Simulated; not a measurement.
# Na3CdMo: a trial structure relaxed, part 2 of 3

The task: take a trial cell of Na3CdMo to zero force and stress.

DFT PBE, scalar-relativistic, plane waves, PAW. Earlier steps stand in the parts before.

## 4. Spin check on a coarse mesh

Input file input.yaml:

```yaml
crystal:
  lattice:
    - [5.7004717298, 0.0, 0.0]
    - [0.0, 5.7004717298, 0.0]
    - [0.0, 0.0, 5.7004717298]
  atoms:
    - { symbol: Na, position: [0.5, 0.0, 0.0] }
    - { symbol: Na, position: [0.0, 0.5, 0.0] }
    - { symbol: Na, position: [0.0, 0.0, 0.5] }
    - { symbol: Cd, position: [0.5, 0.5, 0.5] }
    - { symbol: Mo, position: [0.0, 0.0, 0.0], spin: 1.0 }
basis:
  ecutwfc: 420
kpoints:
  mp_grid: { grid: [4, 4, 4] }
hamiltonian:
  xc: pbe
scf:
  occupations: { method: gaussian, width: 0.1 }
  lower_state_search: "off"
output:
  forces: true
  stress: true
  eigenvalues: true
  populations: true
magnetization:
  spin_polarized: true
```

Launch:

```
$ dft run input.yaml --threads 1 --pin off --max-ram 2048MiB --backend cpu --events-out ev --progress --plain --runs-dir out
```

Output, cut to the lines that bear on the results:

```text
[...]
SCF converged after 14 iterations
an eigenvalue changed by more than its tolerance at an iteration that met the thresholds in force, so the SCF went on 1 time: the last check found none over its tolerance
Magnetization: 4.7160 μB (32.8580 up, 28.1420 down)
Absolute magnetization: 5.0342 μB (∫|ρ↑−ρ↓|, with the PAW one-centre terms)
[...]
        0.000000       1.281184       0.000000
        0.000000       0.000000       1.281184
  P = ⅓ Tr σ = 1.2812 GPa (12.812 kbar)
--- Band table (eV; the first three rows and the last of 20) ---
[...]
--- Löwdin populations: 5 sites ---
  site symbol       q [e]    m [muB]
     0     Na      8.8604     0.0000
     1     Na      8.8604     0.0000
     2     Na      8.8604     0.0000
     3     Cd     19.6822     0.0477
     4     Mo     14.3825     4.7637
  spilling = 0.005808 (of n_electrons = 61.000000)
```

Run time: 14 s. Hardware: 1 thread of Arm Neoverse V1, shared host; peak memory 0.47 GiB.

By site:

```tsv
atom	moment in the atom's sphere (μB)	Löwdin electrons
Na1	0.05	8.86
Na2	0.05	8.86
Na3	0.05	8.86
Cd4	-0.01	19.68
Mo5	3.43	14.38
```

The Löwdin counts miss 0.35 of the 61 electrons, which the atomic orbitals do not span, so they are no charges.

The same cell is solved with trial moments on Mo. The largest site moment that stays is 3.43 μB and the cell's total 4.72 μB. The workflow keeps spin only above 0.25 μB on a site, so spin is kept from here on.

## 5. Final relaxation

The end of the coarse run is made exact in the group found at a tolerance of 0.06 Å and reduced to its primitive cell.

Input file input.yaml:

```yaml
crystal:
  lattice:
    - [5.7004717298, 0.0, 0.0]
    - [0.0, 5.7004717298, 0.0]
    - [0.0, 0.0, 5.7004717298]
  atoms:
    - { symbol: Na, position: [0.5, 0.0, 0.0] }
    - { symbol: Na, position: [0.0, 0.5, 0.0] }
    - { symbol: Na, position: [0.0, 0.0, 0.5] }
    - { symbol: Cd, position: [0.5, 0.5, 0.5] }
    - { symbol: Mo, position: [0.0, 0.0, 0.0], spin: 3.77 }
basis:
  ecutwfc: 420
kpoints:
  mp_grid: { grid: [8, 8, 8] }
hamiltonian:
  xc: pbe
scf:
  occupations: { method: gaussian, width: 0.1 }
output:
  forces: true
  stress: true
  eigenvalues: true
  populations: true
  write_density: true
  write_potential: true
  elf: true
  volumetric_format: npy
magnetization:
  spin_polarized: true
relax:
  adjacent_minimum: "off"
  f_tol: 0.01
  max_steps: 80
  cell: { stress_tol: 0.05 }
```

Launch:

```
$ dft run input.yaml --threads 1 --pin off --max-ram 2048MiB --backend cpu --events-out ev --progress --plain --runs-dir out
```

Output:

```text
Warning: RAYON_NUM_THREADS=1 ignored (pool sized by the plan → 1); use --threads N
[... 10 set-up lines as earlier in the session ...]
Crystal: 5 atoms, lattice volume = 185.239 Å³
Basis set: ecut = 420 eV, 3695 PW (Γ), exchange–correlation on 80×80×80 points (8 copies of the dense FFT grid, shifted against one another)
Bands: 39, of which v1, the nominal top of the filled ones, is band 31 counted from 1 (30 counted from 0)
[... 1 set-up line as earlier in the session ...]
Space group: Pm-3m (ITA 221), of the structure as read, at distance tolerance 5.7e-5 Å
Magnetic group: BNS 221.92 (UNI 1594), of the structure as read, at distance tolerance 5.7e-5 Å
k-points: 35 of 512
[... 7 set-up lines as earlier in the session ...]
Initial density: superposition of atomic densities (chi_scale 0.1, normalization cell, long waves kept (reshape's long-wave potential 0.01 eV rms))
Starting moments: Σ|m| = 3.77 μB on 1 of 5 sites
[... 2 set-up lines as earlier in the session ...]
SCF iter   1: F=—  HF=-17665.345897 eV  |F-HF|=—  |Δ(HF+E_count)|=         —  Δρ=3.16e-2 (↑3.16e-2 ↓2.23e-2)  dr2=1.10e1  dr2_m=8.88e-2  M=4.635 μB ∫|m|=4.696 μB  β_m=0.30  ethr=3.10e-3  ⟨swp⟩=6.4  Hψ=10314  notcnv=0
Mixer restart at iter 1: flushing history
preconditioner: auto → Kerker (q_TF=auto, 2.267 Å⁻¹)  [metal: Δε(μ)=0.018 eV  Ē_g=7.040 eV  σ=0.100 eV  W_gap=0.10  n_scr=32 (ndim 8)  ℏωp=12.5 eV  f_vac=0.023  D(μ)=3.17/eV (n_scr^D=18)]
spin=Collinear: Kerker preconditioning applied to the charge; magnetization (m = ρ↑ − ρ↓) channel mixes plain (no charge-response kernel on spin).
SCF iter   2: F=—  HF=-17664.312647 eV  |F-HF|=—  |Δ(HF+E_count)|=    1.03e0  Δρ=1.72e-2 (↑1.48e-2 ↓1.72e-2)  dr2=4.30e0  dr2_m=2.81e-2  M=4.756 μB ∫|m|=4.821 μB  β_m=0.51  ethr=3.10e-3  ⟨swp⟩=2.7  Hψ=5482  notcnv=0  defer=122
SCF iter   3: F=—  HF=-17663.355474 eV  |F-HF|=—  |Δ(HF+E_count)|=   9.57e-1  Δρ=7.63e-3 (↑7.63e-3 ↓5.19e-3)  dr2=8.45e-2  dr2_m=5.05e-2  M=4.892 μB ∫|m|=4.995 μB  β_m=0.76  ethr=3.10e-3  ⟨swp⟩=3.0  Hψ=5570  notcnv=0  defer=125
SCF iter   4: F=—  HF=-17663.620815 eV  |F-HF|=—  |Δ(HF+E_count)|=         —  Δρ=1.76e-3 (↑1.56e-3 ↓1.76e-3)  dr2=4.74e-3  dr2_m=3.77e-3  M=4.913 μB ∫|m|=5.070 μB  β_m=0.76  ethr=1.39e-4  ⟨swp⟩=2.1  Hψ=5515  notcnv=0  defer=125
Mixer restart at iter 4: flushing history
SCF iter   5: F=—  HF=-17663.622920 eV  |F-HF|=—  |Δ(HF+E_count)|=   2.11e-3  Δρ=7.93e-4 (↑7.93e-4 ↓5.16e-4)  dr2=1.80e-3  dr2_m=4.63e-4  M=4.893 μB ∫|m|=5.073 μB  β_m=0.88  ethr=7.77e-6  ⟨swp⟩=2.5  Hψ=4628  notcnv=0  defer=125
SCF iter   6: F=—  HF=-17663.625115 eV  |F-HF|=—  |Δ(HF+E_count)|=   2.19e-3  Δρ=2.37e-4 (↑2.37e-4 ↓2.14e-4)  dr2=3.23e-4  dr2_m=1.89e-5  M=4.872 μB ∫|m|=5.071 μB  β_m=0.94  ethr=2.96e-6  ⟨swp⟩=2.0  Hψ=4355  notcnv=0  defer=125
SCF iter   7: F=—  HF=-17663.625276 eV  |F-HF|=—  |Δ(HF+E_count)|=   1.62e-4  Δρ=8.49e-5 (↑8.49e-5 ↓7.75e-5)  dr2=5.00e-5  dr2_m=2.02e-6  M=4.861 μB ∫|m|=5.072 μB  β_m=0.97  ethr=5.30e-7  ⟨swp⟩=2.0  Hψ=3515  notcnv=0  defer=126
SCF iter   8: F=—  HF=-17663.625327 eV  |F-HF|=—  |Δ(HF+E_count)|=   5.11e-5  Δρ=4.12e-5 (↑4.09e-5 ↓4.12e-5)  dr2=1.24e-5  dr2_m=2.97e-7  M=4.859 μB ∫|m|=5.074 μB  β_m=0.91  ethr=8.20e-8  ⟨swp⟩=2.0  Hψ=4835  notcnv=0  defer=126
SCF iter   9: F=—  HF=-17663.625328 eV  |F-HF|=—  |Δ(HF+E_count)|=   1.12e-7  Δρ=1.28e-5 (↑1.28e-5 ↓1.22e-5)  dr2=3.50e-6  dr2_m=1.93e-8  M=4.858 μB ∫|m|=5.074 μB  β_m=0.96  ethr=2.03e-8  ⟨swp⟩=2.0  Hψ=4799  notcnv=0  defer=128
SCF iter  10: F=—  HF=-17663.625328 eV  |F-HF|=—  |Δ(HF+E_count)|=   9.34e-7  Δρ=7.03e-6 (↑5.57e-6 ↓7.03e-6)  dr2=2.22e-7  dr2_m=2.01e-8  M=4.858 μB ∫|m|=5.074 μB  β_m=0.98  ethr=5.74e-9  ⟨swp⟩=2.0  Hψ=3134  notcnv=0  defer=126
SCF iter  11: F=—  HF=-17663.625329 eV  |F-HF|=—  |Δ(HF+E_count)|=   9.34e-8  Δρ=2.87e-6 (↑2.43e-6 ↓2.87e-6)  dr2=6.39e-8  dr2_m=8.47e-10  M=4.858 μB ∫|m|=5.074 μB  β_m=0.95  ethr=3.64e-10  ⟨swp⟩=2.0  Hψ=4804  notcnv=0  defer=126
SCF iter  12: F=-17663.625329 eV  HF=-17663.625329 eV  |F-HF|=6.18e-11  |Δ(HF+E_count)|=   1.13e-8  Δρ=1.12e-6 (↑7.55e-7 ↓1.12e-6)  dr2=1.20e-8  dr2_m=4.09e-10  M=4.858 μB ∫|m|=5.074 μB  ethr=1.05e-10  ⟨swp⟩=11.8  Hψ=16337  notcnv=0
SCF 1 converged in 12 iterations: F = -17663.625329 eV  dr2 = 1.20e-8
relax step   1: F+E_penalty+E_count = -17663.62532859 eV  Δ(F+E_penalty+E_count) = +0.000e0 eV  max|allowed force component| = 1.121e-28 eV/Å  Δτ_max = 0.0000 Å  P = +1.352 GPa  Ω = 185.239 Å³  (12 SCF iters, dr2 threshold 1.00e-7 eV, accepted)
[... 17 lines left out ...]
relax step   2: F+E_penalty+E_count = -17663.67266769 eV  Δ(F+E_penalty+E_count) = -4.734e-2 eV  max|allowed force component| = 1.554e-29 eV/Å  Δτ_max = 0.0000 Å  P = +0.994 GPa  Ω = 191.809 Å³  energy of the carried Pulay correction = -5.746e-4 eV  (8 SCF iters, dr2 threshold 5.00e-7 eV, accepted)
[... 15 lines left out ...]
relax step   3: F+E_penalty+E_count = -17663.74034346 eV  Δ(F+E_penalty+E_count) = -6.768e-2 eV  max|allowed force component| = 3.966e-29 eV/Å  Δτ_max = 0.0000 Å  P = +0.131 GPa  Ω = 212.670 Å³  energy of the carried Pulay correction = -2.274e-3 eV  (9 SCF iters, dr2 threshold 5.00e-7 eV, accepted)
[... 14 lines left out ...]
relax step   4: F+E_penalty+E_count = -17663.74169131 eV  Δ(F+E_penalty+E_count) = -1.348e-3 eV  max|allowed force component| = 4.895e-29 eV/Å  Δτ_max = 0.0000 Å  P = +0.015 GPa  Ω = 216.247 Å³  energy of the carried Pulay correction = -2.547e-3 eV  (8 SCF iters, dr2 threshold 4.30e-8 eV, accepted)
[... 18 lines left out ...]
relax step   5: F+E_penalty+E_count = -17663.74394385 eV  Δ(F+E_penalty+E_count) = -2.253e-3 eV  max|allowed force component| = 1.018e-29 eV/Å  Δτ_max = 0.0000 Å  P = +0.022 GPa  Ω = 216.247 Å³  stress off target by 2.24e-2 GPa  SCF on the basis re-selected at this cell (its energy is not comparable with the rows above)  (12 SCF iters)
basis re-selected at this cell: Δ(F+E_penalty+E_count) = -2.253e-3 eV, ΔP = +0.007 GPa vs the last step (what re-selecting the basis moved, of the pressure what is left beyond the Pulay correction that the steps carried, after the strain that the cell walked since its last selection, with what the two solves' SCF thresholds leave and, on support functions, any second-order correction that the steps lacked; it is no measure of the basis error at this ecutwfc). The dense FFT grid was sized anew with the basis: this SCF ran on 45×45×45 points, the steps before it on 40×40×40, so part of this shift can come from that change (see relax.cell in the input reference). This SCF's stress stands 2.24e-2 GPa from its target on what of the cell is left free (relax.cell.stress_tol is 5.00e-2 GPa) and its largest allowed force component is 1.02e-29 eV/Å (relax.f_tol is 1.00e-2 eV/Å): within both
SCF converged after 12 iterations
Magnetization: 5.1359 μB (33.0679 up, 27.9321 down)
Absolute magnetization: 5.2412 μB (∫|ρ↑−ρ↓|, with the PAW one-centre terms)
Spin contamination: 0.1094 ħ² per cell (⟨S²⟩ above its minimum at these occupations)
Per-site moments (μB) at R_I (Å): [(0.059358588003331686, 1.237970675544394), (0.05935858800333121, 1.237970675544394), (0.059358588003331235, 1.237970675544394), (-0.003943381459942324, 1.7507549191750647), (3.7212166152488653, 1.237970675544394)]
Free energy (F): -17663.743944 eV
Harris-Foulkes:  -17663.743944 eV  (|F-HF|=1.04e-9)
Internal energy: -17663.726942 eV  (E = F + TS)
E sigma→0 (E₀):  -17663.735443 eV
Entropy (-TS):   -0.017002 eV (-3.400 meV/atom)
Fermi energy:    2.784313 eV
--- Per-component energies (eV) ---
  E_band       = -1614.077458
  E_kinetic    = 1304.787864
  E_local      = -10700.528086  (includes V_loc(G=0)·N_el)
  E_nonlocal   = 527.606364
  E_hartree    = 4326.861781
  E_xc         = -470.409317
  E_vxc        = -591.657125  (∫ρ·V_xc dr)
  E_paw        = -8076.702095  (= ΣΔE_a)
  E_vpaw       = -808.010158  (= ΣTr[D̂ρ^β])
  E_aug_tail   = -0.000021  (compensation charges beyond the density's cutoff)
  E_ewald      = -4575.343431
  E_smearing   = -0.017002  (= −TS)
  E_closure    = -0.000000  (closes the sum)
  Σ components = -17663.743944   (vs F -17663.743944, Δ=0.00e0)
--- Forces (eV/Å), atoms counted from 1 ---
  atom   1  Na    -0.00000000    -0.00000000     0.00000000
  atom   2  Na     0.00000000     0.00000000     0.00000000
  atom   3  Na     0.00000000    -0.00000000    -0.00000000
  atom   4  Cd     0.00000000     0.00000000     0.00000000
  atom   5  Mo    -0.00000000    -0.00000000     0.00000000
  max |Σ_I F_I| component: 1.22e-29 eV/Å
--- Stress (GPa, compression-positive) ---
        0.022409       0.000000      -0.000000
        0.000000       0.022409       0.000000
       -0.000000       0.000000       0.022409
  P = ⅓ Tr σ = 0.0224 GPa (0.224 kbar)
--- Band table (eV; the first three rows and the last of 70) ---
  k-point 0 ↑: bands = ["-99.7037", "-60.7600", "-60.7600", "-60.7600", "-59.2344", "-50.0831", "-50.0829", "-50.0829", "-33.4883", "-33.4883", "-33.4883", "-22.0304", "-22.0304", "-22.0304", "-21.9923", "-21.9923", "-21.9923", "-21.9918", "-21.9918", "-21.9918", "-5.5516", "-5.5516", "-5.5496", "-5.5496", "-5.5496", "-1.1626", "0.6520", "0.6520", "0.9737", "0.9737", "0.9737", "1.1904", "3.3909", "3.3909", "3.3909", "5.6514", "5.6514", "6.4480", "6.4480"]
[... 3 lines left out ...]
--- Relaxed structure (4 steps of the walk, 4 accepted, 1 SCFs on fresh bases) ---
  F+E_penalty+E_count = -17663.74394385 eV   max|allowed force component| = 1.018e-29 eV/Å   (the final SCF, on the basis selected at the relaxed cell)
  cell:  # Å, volume = 216.2466 Å³
    - [6.002282063245547, -5.13581318503263e-33, 1.1555579666323415e-33]
    - [-5.6493945035358916e-33, 6.002282063245547, 0.0]
    - [1.4123486258839729e-33, 0.0, 6.002282063245547]
  atoms:
    - { symbol: Na, position: [0.5, 4.223181071253078e-37, -3.5193175585762345e-37] }
    - { symbol: Na, position: [1.1261816205361994e-36, 0.5, -5.278976338143201e-37] }
    - { symbol: Na, position: [-3.0969994503123075e-36, -1.3373406724751238e-36, 0.5] }
    - { symbol: Cd, position: [0.5, 0.5, 0.5] }
    - { symbol: Mo, position: [-1.2951088615181543e-35, 5.9828398505129115e-37, 8.798293898470741e-37] }
--- Löwdin populations: 5 sites ---
  site symbol       q [e]    m [muB]
     0     Na      8.8827     0.0537
     1     Na      8.8827     0.0537
     2     Na      8.8827     0.0537
     3     Cd     19.7440     0.0181
     4     Mo     14.2956     4.9717
  spilling = 0.005118 (of n_electrons = 61.000000)
```

Wall time 3.1 min (1 thread of Arm Neoverse V1, shared host); peak memory 0.76 GiB.

Step by step:

| step | E - E(step 1) (eV/cell) | largest force component (eV/Å) | pressure (GPa) | volume (Å³) |
| --- | --- | --- | --- | --- |
| 1 | 0.0000 | 0.0000 | 1.35 | 185.24 |
| 2 | -0.0473 | 0.0000 | 0.99 | 191.81 |
| 3 | -0.1150 | 0.0000 | 0.13 | 212.67 |
| 4 | -0.1164 | 0.0000 | 0.02 | 216.25 |
| 5 | -0.1186 | 0.0000 | 0.02 | 216.25 |

Step 1 is the start. Step 5 repeats the geometry before it on a plane-wave basis chosen anew for that cell, so its energy need not be comparable with the rows above.

|  | before | after | change |
| --- | --- | --- | --- |
| a (Å) | 5.700 | 6.002 | +5.3 % |
| b (Å) | 5.700 | 6.002 | +5.3 % |
| c (Å) | 5.700 | 6.002 | +5.3 % |
| volume (Å³/atom) | 37.05 | 43.25 | +16.7 % |
| shortest distance (Å) | 2.850 | 3.001 | +5.3 % |
| space group (0.01 Å) | Pm-3m | Pm-3m | same |

The run keeps the 48 symmetry operations of the start, so it could not have lowered the symmetry.

Per atom:

```tsv
atom	moment in the atom's sphere (μB)	Löwdin electrons
Na1	0.06	8.88
Na2	0.06	8.88
Na3	0.06	8.88
Cd4	0.00	19.74
Mo5	3.72	14.30
```

The Löwdin counts miss 0.31 of the 61 electrons, which the atomic orbitals do not span, so they are no charges.

Density in a lattice plane of the grid's cell (edges 6.00 and 6.00 Å, at 0.000 of the third edge), which holds Na and Mo.

Values in e/Å³, 12 rows by 12 columns:
```
 4.94  2.64  0.39  0.11  0.09  0.96  5.05  0.96  0.09  0.11  0.39  2.64
 0.66  0.39  0.15  0.07  0.04  0.05  0.10  0.05  0.04  0.07  0.15  0.39
 0.13  0.11  0.07  0.04  0.03  0.02  0.02  0.02  0.03  0.04  0.07  0.11
 0.14  0.09  0.04  0.03  0.02  0.01  0.01  0.01  0.02  0.03  0.04  0.09
 5.03  0.96  0.05  0.02  0.01  0.01  0.01  0.01  0.01  0.02  0.05  0.96
19.88  5.05  0.10  0.02  0.01  0.01  0.01  0.01  0.01  0.02  0.10  5.05
 5.03  0.96  0.05  0.02  0.01  0.01  0.01  0.01  0.01  0.02  0.05  0.96
 0.14  0.09  0.04  0.03  0.02  0.01  0.01  0.01  0.02  0.03  0.04  0.09
 0.13  0.11  0.07  0.04  0.03  0.02  0.02  0.02  0.03  0.04  0.07  0.11
 0.66  0.39  0.15  0.07  0.04  0.05  0.10  0.05  0.04  0.07  0.15  0.39
 4.94  2.64  0.39  0.11  0.09  0.96  5.05  0.96  0.09  0.11  0.39  2.64
 6.40  4.94  0.66  0.13  0.14  5.03 19.88  5.03  0.14  0.13  0.66  4.94
```
Columns run along the first of these edges and rows up along the second, over one cell in 12 and 12 even steps from the bottom left corner. Atoms in the plane (fractional): Na at (0.50, 1.00), Na at (1.00, 0.50), Mo at (1.00, 0.00).

ELF in the same plane.

Ten even steps from '0' (0.02) to '9' (0.73):
```
799854410387578301445899
998644420157875102444689
765434541002220014543456
443445552000000025554434
344455553200000235555444
111234443211111234443211
110001332211111223310001
764100121111111112100146
578400011110001111000487
257600011100000111000675
578400011110001111000487
764100121111111112100146
110001332211111223310001
111234443211111234443211
344455553200000235555444
443445552000000025554434
765434541002220014543456
998644420157875102444689
799854410387578301445899
369954310584248501345996
```
Columns run along the first of these edges and rows up along the second, over one cell in 24 and 20 even steps from the bottom left corner. Atoms in the plane (fractional): Na at (0.50, 1.00), Na at (1.00, 0.50), Mo at (1.00, 0.00).

Both are smooth fields of the valence electrons: close to the nuclei they are not physical.

Spin density (up less down) in a lattice plane of the grid's cell (edges 6.00 and 6.00 Å, at 0.000 of the third edge), which holds Na and Mo.

Values in e/Å³, 12 rows by 12 columns:
```
0.86 0.71 0.22 0.06 0.02 0.00 0.00 0.00 0.02 0.06 0.22 0.71
0.33 0.22 0.09 0.03 0.01 0.00 0.00 0.00 0.01 0.03 0.09 0.22
0.08 0.06 0.03 0.01 0.00 0.00 0.00 0.00 0.00 0.01 0.03 0.06
0.02 0.02 0.01 0.00 0.00 0.00 0.00 0.00 0.00 0.00 0.01 0.02
0.01 0.00 0.00 0.00 0.00 0.00 0.00 0.00 0.00 0.00 0.00 0.00
0.02 0.00 0.00 0.00 0.00 0.00 0.00 0.00 0.00 0.00 0.00 0.00
0.01 0.00 0.00 0.00 0.00 0.00 0.00 0.00 0.00 0.00 0.00 0.00
0.02 0.02 0.01 0.00 0.00 0.00 0.00 0.00 0.00 0.00 0.01 0.02
0.08 0.06 0.03 0.01 0.00 0.00 0.00 0.00 0.00 0.01 0.03 0.06
0.33 0.22 0.09 0.03 0.01 0.00 0.00 0.00 0.01 0.03 0.09 0.22
0.86 0.71 0.22 0.06 0.02 0.00 0.00 0.00 0.02 0.06 0.22 0.71
0.95 0.86 0.33 0.08 0.02 0.01 0.02 0.01 0.02 0.08 0.33 0.86
```
Columns run along the first of these edges and rows up along the second, over one cell in 12 and 12 even steps from the bottom left corner. Atoms in the plane (fractional): Na at (0.50, 1.00), Na at (1.00, 0.50), Mo at (1.00, 0.00).

(Part 2 of 3 ends here.)
